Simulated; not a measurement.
# LaSF: interstitial H, part 3 of 4

Aim: put interstitial H into a supercell of LaSF, relax it, and see where its spin, its levels and any extra charge sit.

DFT PBE, scalar-relativistic, plane waves, PAW.

## (5) Energy-resolved densities of the defect cell

Input file input.yaml:

```yaml
crystal:
  lattice:
    - [4.0438, -4.0438, -7.0041]
    - [4.0438, -4.0438, 7.0041]
    - [-8.0876, -8.0876, 0.0]
  atoms:
    - { symbol: La, position: [0.0020071267, 0.2368179271, 0.8741862689] }
    - { symbol: La, position: [0.5081046923, 0.7430756078, 0.8740192305] }
    - { symbol: La, position: [0.7552555131, 0.9898968582, 0.6235209826] }
    - { symbol: La, position: [0.2668510689, 0.4782932619, 0.616280062] }
    - { symbol: La, position: [0.5077754051, 0.7401345079, 0.3739964031] }
    - { symbol: La, position: [0.0050230213, 0.2372928727, 0.3740425205] }
    - { symbol: La, position: [0.255652998, 0.4893141425, 0.1295398646] }
    - { symbol: La, position: [0.7531649619, 0.9919664911, 0.1271338657] }
    - { symbol: La, position: [0.4886814663, 0.256333977, 0.874818949] }
    - { symbol: La, position: [0.9764515412, 0.7688011575, 0.8808987851] }
    - { symbol: La, position: [0.2410939457, 0.0050920984, 0.6253899115] }
    - { symbol: La, position: [0.7399153954, 0.5040793341, 0.6253422699] }
    - { symbol: La, position: [0.9893730533, 0.7556590771, 0.3736015561] }
    - { symbol: La, position: [0.4912011356, 0.2538510314, 0.373194622] }
    - { symbol: La, position: [0.7381114386, 0.5058317045, 0.1257758944] }
    - { symbol: La, position: [0.2393867989, 0.0069924633, 0.1258196815] }
    - { symbol: S, position: [0.7988915356, 0.4507907996, 0.8754792209] }
    - { symbol: S, position: [0.2943397304, 0.9461455214, 0.87547358] }
    - { symbol: S, position: [0.5473065695, 0.1978198065, 0.6245881458] }
    - { symbol: S, position: [0.0511099322, 0.6936568623, 0.6341585615] }
    - { symbol: S, position: [0.2978410376, 0.945955831, 0.3747577338] }
    - { symbol: S, position: [0.7990945172, 0.4472156067, 0.3747990394] }
    - { symbol: S, position: [0.0476516297, 0.6974528333, 0.1236892086] }
    - { symbol: S, position: [0.5461972474, 0.1990487898, 0.1237083303] }
    - { symbol: S, position: [0.6970254928, 0.0480445771, 0.8750207666] }
    - { symbol: S, position: [0.1952094382, 0.5494486233, 0.8657374207] }
    - { symbol: S, position: [0.4470057133, 0.7950444412, 0.6243217447] }
    - { symbol: S, position: [0.9500111823, 0.2980673016, 0.6244020769] }
    - { symbol: S, position: [0.1974626533, 0.5476303678, 0.3749123452] }
    - { symbol: S, position: [0.6979616748, 0.0472196897, 0.3752930279] }
    - { symbol: S, position: [0.9471116548, 0.2992966089, 0.1247915252] }
    - { symbol: S, position: [0.4458544888, 0.7978715472, 0.1247107126] }
    - { symbol: F, position: [-0.0044081723, 0.0007380658, 0.0022886124] }
    - { symbol: F, position: [0.4891234443, 0.4997936473, -0.0039566163] }
    - { symbol: F, position: [0.7469258349, 0.7496320878, 0.7506073351] }
    - { symbol: F, position: [0.2481598533, 0.2474015086, 0.7490992709] }
    - { symbol: F, position: [0.5003556424, 0.4963689914, 0.4969515767] }
    - { symbol: F, position: [-0.0013375669, -0.007600298, 0.5020039837] }
    - { symbol: F, position: [0.2476063592, 0.2481911245, 0.2491191185] }
    - { symbol: F, position: [0.7483548926, 0.7478399779, 0.2503904184] }
    - { symbol: F, position: [-0.0043478158, -0.0018344841, 0.7506432973] }
    - { symbol: F, position: [0.4976478534, 0.4969715799, 0.7489916612] }
    - { symbol: F, position: [0.7526687121, 0.7465111004, 0.501900543] }
    - { symbol: F, position: [0.2488010033, 0.2447568276, 0.4970456235] }
    - { symbol: F, position: [0.4969392494, 0.4974970704, 0.2490441483] }
    - { symbol: F, position: [-0.0027669815, -0.0032708007, 0.2504039469] }
    - { symbol: F, position: [0.2452204929, 0.2554653228, -0.0036123424] }
    - { symbol: F, position: [0.7443978397, 0.749515189, 0.0021874385] }
    - { symbol: H, position: [1.1269750404, 0.6142393012, 0.7645115328] }
magnetization:
  spin_polarized: true
basis:
  ecutwfc: 420
  fft_grid_basis: typed
kpoints:
  mp_grid: { grid: [2, 2, 1] }
hamiltonian:
  xc: pbe
scf:
  occupations: { method: gaussian, width: 0.05 }
  n_extra_bands: 18
output:
  forces: true
  stress: false
  eigenvalues: true
  bader: false
  write_density: false
  volumetric_format: npy
  populations: true
  band_densities: [{ e_range: [-0.25, 0.25] }, { e_range: [-1.2, 0.0] }]
  dos:
    e_range: [-30, 8]
    de: 0.02
    method: { smearing: { sigma: 0.03, scheme: gaussian } }
    projected: { site_lists: { F: [F], H: [H], La: [La], S: [S] } }
checkpoint:
  read: start.run
  write: ck
  compress: false
  write_wavefunctions: false
  write_every: 100000
```

Command:

```bash
$ dft run input.yaml --threads 4 --pin off --max-ram 10240MiB --backend cpu --events-out ev --progress --plain --runs-dir out
```

Log, shortened:

```text
Warning: checkpoint.read: spin seed differs: saved c9464a00285a…, current 4e2197ed297b…; the loaded state replaces the seed-built initial guess (but the starting_ns of a DFT+U solve that opens without the state's occupation matrices), so the run may converge into the producing seed's [...]
Warning: RAYON_NUM_THREADS=4 ignored (pool sized by the plan → 4); use --threads N
[...]
    39      F      7.4129     0.0000
    40      F      7.4071     0.0000
    41      F      7.4148     0.0000
    42      F      7.4184     0.0000
    43      F      7.3996     0.0000
    44      F      7.4109     0.0000
    45      F      7.4130     0.0000
    46      F      7.4240     0.0000
    47      F      7.3981     0.0000
    48      H      0.8734     0.0000
  spilling = 0.002211 (of n_electrons = 385.000000)
--- Band densities, each state counted as filled ---
  window                                       electrons  max residual (eV)  cut levels
  e_range: [-0.25, 0.25]             1.500000 + 1.500000             1.9e-6           0
  e_range: [-1.2, 0]                 0.500000 + 0.500000             1.3e-6           0
```

Wall time 6.5 min (4 threads of Arm Neoverse V1, shared host); peak memory 5 GiB.

A state near the Fermi level.

- The state is spread through the supercell, as for a shallow or band-like state: about 25 % lies on the atoms within 3.2 Å of the site, which are 20 % of all atoms.
- Its character is La 5d (65 %) and La 4f (30 %).
- The perfect supercell's gap is 1.5 eV at this level.

(Continued in part 4 of 4.)
